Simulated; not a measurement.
# AsF+ (doublet): correlated methods under varied settings

Aim: run AsF+ (doublet) at one geometry under a spread of methods and options, and see what each costs and gives.

The runs use an electronic-structure code, Gaussian basis; the settings change from run to run.

8 further runs of the same task are left out: 1 that didn't finish, 7 set aside as unsound or not needed.

### Step 1. The geometry

The geometry is a PBE0/def2-TZVP stationary point (not a proven minimum) of the parent state, kept for this charge and spin. No spin-orbit coupling is included. The filled d shell of As may be among the frozen orbitals whatever the setting's name suggests; the logs give the count.

2 atoms, charge 1, spin multiplicity 2.

Atoms are counted from 1 here; the program's logs count them from 0.

Bond lengths: F1–As2 1.737 Å.

### Step 2. CCSD(T) on ROHF/def2-SVP

File in.yaml:

```yaml
crystal:
  periodic: [false, false, false]
  atoms:
    - {symbol: F, position_ang: [0.000000, 0.000000, 0.000000]}
    - {symbol: As, position_ang: [0.000000, 0.000000, 1.737000]}
basis:
  gaussian: {orbitals: def2-SVP, fitting: {mean_field: def2-universal-jkfit}}
total_charge: 1
magnetization: {spin_polarized: false, initial_magnetization: 1}
correlation: {method: ccsd_t, electrons: outside_noble_gas}
scf: {lower_state_search: off}
```

Launch:

```console
dft run in.yaml --threads 1 --pin off --events-out ev --progress --plain --max-ram 2393MiB
```

What it wrote, shortened:

```text
Functional definition: HF
  name "HF"
  cite "Fock, Z. Phys. 61, 126 (1930) doi:10.1007/BF01340294"
  parent pbe
[...]
343 factors; integrals over basis functions are off by at most 8.7e-2 eV
[...]
mean field -63482.13560796 eV, -2332.9254538557 hartree, gradient 2.5e-6 eV, S^2 0.750000; 0 other end points of the search recorded, 0 dependent functions left out
15 core orbitals not correlated: weight in the atoms' cores, before any rotation towards them, 0.999 or more for the frozen orbitals, at most 0.001 for the correlated occupied ones
reference -63482.13560796 eV, -2332.9254538557 hartree; 6, 5 occupied and 25, 26 virtual orbitals, 343 factors
second order -7.15866891 eV of doubles, -0.06892896 eV of singles
cycle   1  -7.17242293 eV  change    5.6e-2 eV  update   1.2e-1
[...]
cycle  12  -7.56335108 eV  change   -9.2e-6 eV  update   6.9e-6
perturbative correction -0.21362793 eV, -0.0078506817 hartree
Total energy: -63489.91258697 eV, -2333.2112525628 hartree
Checks for a lower state left out: stability, starts, cluster_reference, orbital_swaps, neighbouring_geometries, increment
```

Run time: 1.1 s. Hardware: 1 thread of Intel Xeon Platinum 8259CL at 2.50GHz, shared host.

From the report: correlation -7.7770 eV; T1 0.031; largest double amplitude 0.07.

### Step 3. MP2 on UHF/STO-3G

File in.yaml:

```yaml
crystal:
  periodic: [false, false, false]
  atoms:
    - {symbol: F, position_ang: [0.000000, 0.000000, 0.000000]}
    - {symbol: As, position_ang: [0.000000, 0.000000, 1.737000]}
basis:
  gaussian: {orbitals: STO-3G}
total_charge: 1
magnetization: {spin_polarized: true, initial_magnetization: 1}
correlation: {method: mp2, electrons: outside_noble_gas}
accuracy: high
```

Launched as before.

What it wrote, shortened:

```text
Functional definition: HF
  name "HF"
  cite "Fock, Z. Phys. 61, 126 (1930) doi:10.1007/BF01340294"
  parent pbe
[...]
297 factors; integrals over basis functions are off by at most 3.2e-8 eV
[...]
mean field -62777.90016802 eV, -2307.0452787857 hartree, gradient 5.7e-8 eV, S^2 0.757660; 10 other end points of the search recorded, 0 dependent functions left out
15 core orbitals not correlated, not the lowest: weight in the atoms' cores, before any rotation towards them, 0.978 or more for the frozen orbitals, at most 0.024 for the correlated occupied ones
reference -62777.90016802 eV, -2307.0452787857 hartree; 6, 5 occupied and 2, 3 virtual orbitals, 297 factors
second order -1.72798090 eV of doubles, -0.00000000 eV of singles
Total energy: -62779.62814892 eV, -2307.1087809126 hartree
```

Run time: 1.8 s. Hardware: 1 thread of Intel Xeon Platinum 8259CL at 2.50GHz, shared host.

From the report: ⟨S²⟩ of the determinant 0.758 (pure doublet: 0.75).

### Step 4. CISD/6-31G

File in.yaml:

```yaml
crystal:
  periodic: [false, false, false]
  atoms:
    - {symbol: F, position_ang: [0.000000, 0.000000, 0.000000]}
    - {symbol: As, position_ang: [0.000000, 0.000000, 1.737000]}
basis:
  gaussian: {orbitals: 6-31G}
total_charge: 1
magnetization: {spin_polarized: false, initial_magnetization: 1}
correlation: {active_space: {ras: {orbitals: [5, 1, 17], electrons: 11, max_holes: 2, max_particles: 2}, fixed_orbitals: true}}
```

Same command.

What it wrote:

```text
Functional definition: HF
  name "HF"
  cite "Fock, Z. Phys. 61, 126 (1930) doi:10.1007/BF01340294"
  parent pbe
  exchange = exact_x
  correlation = 0
330 factors; integrals over basis functions are off by at most 5.9e-4 eV
mean field evaluation 1: about -63474.4436 eV, gradient 6.3e1 eV
mean field evaluation 2: about -63474.4711 eV, gradient 6.3e1 eV
mean field evaluation 4: about -63481.6832 eV, gradient 9.3e0 eV
mean field evaluation 8: about -63481.9666 eV, gradient 1.0e0 eV
mean field evaluation 16: about -63481.9757 eV, gradient 2.6e-6 eV
mean field evaluation 32: about -63481.9757 eV, gradient 7.4e-6 eV
mean field evaluation 64: about -63481.9518 eV, gradient 3.0e-1 eV
mean field -63481.97570705 eV, -2332.9195776056 hartree, gradient 3.5e-6 eV, S^2 0.750000; 4 other end points of the search recorded, 0 dependent functions left out
reference -63481.97570705 eV, -2332.9195776056 hartree; 21, 20 occupied and 17, 18 virtual orbitals, 330 factors
state -63486.55365090 eV, -2333.0878139390 hartree
Total energy: -63486.55365090 eV, -2333.0878139390 hartree
```

Wall time 2.1 s (1 thread of Intel Xeon Platinum 8259CL at 2.50GHz, shared host).

From the report: 5,318 determinants.

### Step 5. CCSD(T) on UHF/cc-pVDZ

File in.yaml:

```yaml
crystal:
  periodic: [false, false, false]
  atoms:
    - {symbol: F, position_ang: [0.000000, 0.000000, 0.000000]}
    - {symbol: As, position_ang: [0.000000, 0.000000, 1.737000]}
basis:
  gaussian: {orbitals: cc-pVDZ}
total_charge: 1
magnetization: {spin_polarized: true, initial_magnetization: 1}
correlation: {method: ccsd_t, electrons: outside_noble_gas}
scf: {lower_state_search: off}
```

The command is unchanged.

What it wrote, shortened:

```text
Functional definition: HF
  name "HF"
  cite "Fock, Z. Phys. 61, 126 (1930) doi:10.1007/BF01340294"
  parent pbe
[...]
458 factors; integrals over basis functions are off by at most 8.4e-4 eV
[...]
mean field -63491.38701381 eV, -2333.2654367499 hartree, gradient 2.9e-6 eV, S^2 0.761622; 0 other end points of the search recorded, 0 dependent functions left out
15 core orbitals not correlated: weight in the atoms' cores, before any rotation towards them, 0.999 or more for the frozen orbitals, at most 0.001 for the correlated occupied ones
reference -63491.38701381 eV, -2333.2654367499 hartree; 6, 5 occupied and 20, 21 virtual orbitals, 458 factors
second order -7.11364221 eV of doubles, -0.00000000 eV of singles
cycle   1  -7.04449187 eV  change    6.9e-2 eV  update   1.2e-1
[...]
cycle  12  -7.45227365 eV  change   -1.1e-5 eV  update   6.9e-6
perturbative correction -0.21681689 eV, -0.0079678737 hartree
Total energy: -63499.05610435 eV, -2333.5472706288 hartree
Checks for a lower state left out: stability, starts, cluster_reference, orbital_swaps, neighbouring_geometries, increment
```

Run time: 1.1 s. Hardware: 1 thread of Intel Xeon Platinum 8259CL at 2.50GHz, shared host.

From the report: ⟨S²⟩ of the determinant 0.762 (pure doublet: 0.75); correlation -7.6691 eV; T1 0.030; largest double amplitude 0.07.

### Step 6. MP2 on UHF/STO-3G

File in.yaml:

```yaml
crystal:
  periodic: [false, false, false]
  atoms:
    - {symbol: F, position_ang: [0.000000, 0.000000, 0.000000]}
    - {symbol: As, position_ang: [0.000000, 0.000000, 1.737000]}
basis:
  gaussian: {orbitals: STO-3G}
total_charge: 1
magnetization: {spin_polarized: true, initial_magnetization: 1}
correlation: {method: mp2, electrons: all}
```

Same command.

What it wrote:

```text
Functional definition: HF
  name "HF"
  cite "Fock, Z. Phys. 61, 126 (1930) doi:10.1007/BF01340294"
  parent pbe
  exchange = exact_x
  correlation = 0
245 factors; integrals over basis functions are off by at most 3.1e-5 eV
mean field evaluation 1: about -62772.8710 eV, gradient 1.9e1 eV
mean field evaluation 2: about -62772.9114 eV, gradient 1.9e1 eV
mean field evaluation 4: about -62777.7944 eV, gradient 1.7e0 eV
mean field evaluation 8: about -62777.9039 eV, gradient 4.6e-3 eV
mean field evaluation 16: about -62776.9437 eV, gradient 4.6e0 eV
mean field evaluation 32: about -62768.3481 eV, gradient 2.6e1 eV
mean field evaluation 64: about -62777.5879 eV, gradient 2.1e0 eV
mean field evaluation 96: about -62775.3894 eV, gradient 4.5e0 eV
mean field -62777.90009543 eV, -2307.0452761181 hartree, gradient 3.3e-6 eV, S^2 0.757660; 10 other end points of the search recorded, 0 dependent functions left out
reference -62777.90009543 eV, -2307.0452761181 hartree; 21, 20 occupied and 2, 3 virtual orbitals, 245 factors
second order -1.74403513 eV of doubles, -0.00000000 eV of singles
Total energy: -62779.64413056 eV, -2307.1093682270 hartree
```

Run time: 1.7 s. Hardware: 1 thread of Intel Xeon Platinum 8259CL at 2.50GHz, shared host.

From the report: ⟨S²⟩ of the determinant 0.758 (pure doublet: 0.75).

### Step 7. HF/def2-SVP

File in.yaml:

```yaml
crystal:
  periodic: [false, false, false]
  atoms:
    - {symbol: F, position_ang: [0.000000, 0.000000, 0.000000]}
    - {symbol: As, position_ang: [0.000000, 0.000000, 1.737000]}
basis:
  gaussian: {orbitals: def2-SVP}
total_charge: 1
magnetization: {spin_polarized: false, initial_magnetization: 1}
hamiltonian: {xc: hf}
output: {orbitals: {seedname: orbitals}}
```

The command is unchanged.

What it wrote:

```text
Functional definition: HF
  name "HF"
  cite "Fock, Z. Phys. 61, 126 (1930) doi:10.1007/BF01340294"
  parent pbe
  exchange = exact_x
  correlation = 0
444 factors; integrals over basis functions are off by at most 7.3e-4 eV
mean field evaluation 1: about -63474.3975 eV, gradient 6.4e1 eV
mean field evaluation 2: about -63474.4763 eV, gradient 6.3e1 eV
mean field evaluation 4: about -63481.8720 eV, gradient 8.4e0 eV
mean field evaluation 8: about -63482.1342 eV, gradient 9.9e-1 eV
mean field evaluation 16: about -63452.2014 eV, gradient 4.5e1 eV
mean field evaluation 32: about -63476.0790 eV, gradient 5.8e0 eV
mean field -63482.13900960 eV, -2332.9255788636 hartree, gradient 2.8e-5 eV, S^2 0.750000; 0 other end points of the search recorded, 0 dependent functions left out
reference -63482.13900960 eV, -2332.9255788636 hartree; 21, 20 occupied and 25, 26 virtual orbitals, 444 factors
Total energy: -63482.13900960 eV, -2332.9255788636 hartree
```

Wall time 0.57 s (1 thread of Intel Xeon Platinum 8259CL at 2.50GHz, shared host).

### Step 8. The runs in one table

Where basis and cores are those of an earlier UCCSDT(Q)/cc-pVDZ run (-63499.1090 eV), and the state is the same kind, the miss against it is given.

```
                   level         correlated  functions  energy (eV)  from UCCSDT(Q) (meV)    time
CCSD(T) on ROHF/def2-SVP  outside noble gas         46  -63489.9126                         1.1 s
       MP2 on UHF/STO-3G  outside noble gas         23  -62779.6281                         1.8 s
              CISD/6-31G  outside noble gas         38  -63486.5537                         2.1 s
  CCSD(T) on UHF/cc-pVDZ  outside noble gas         41  -63499.0561                  52.9   1.1 s
       MP2 on UHF/STO-3G                all         23  -62779.6441                         1.7 s
             HF/def2-SVP                            46  -63482.1390                        0.57 s
```

### Step 9. Outcome

| quantity | value |
| --- | --- |
| runs | 6 |
| quickest | HF/def2-SVP, 0.57 s |
| slowest | CISD/6-31G, 2.1 s |

Total energies in different bases, with other cores or another treatment of relativity can't be set against each other. CISD/6-31G took 4 times as long as HF/def2-SVP; the jobs differ in more than the method.
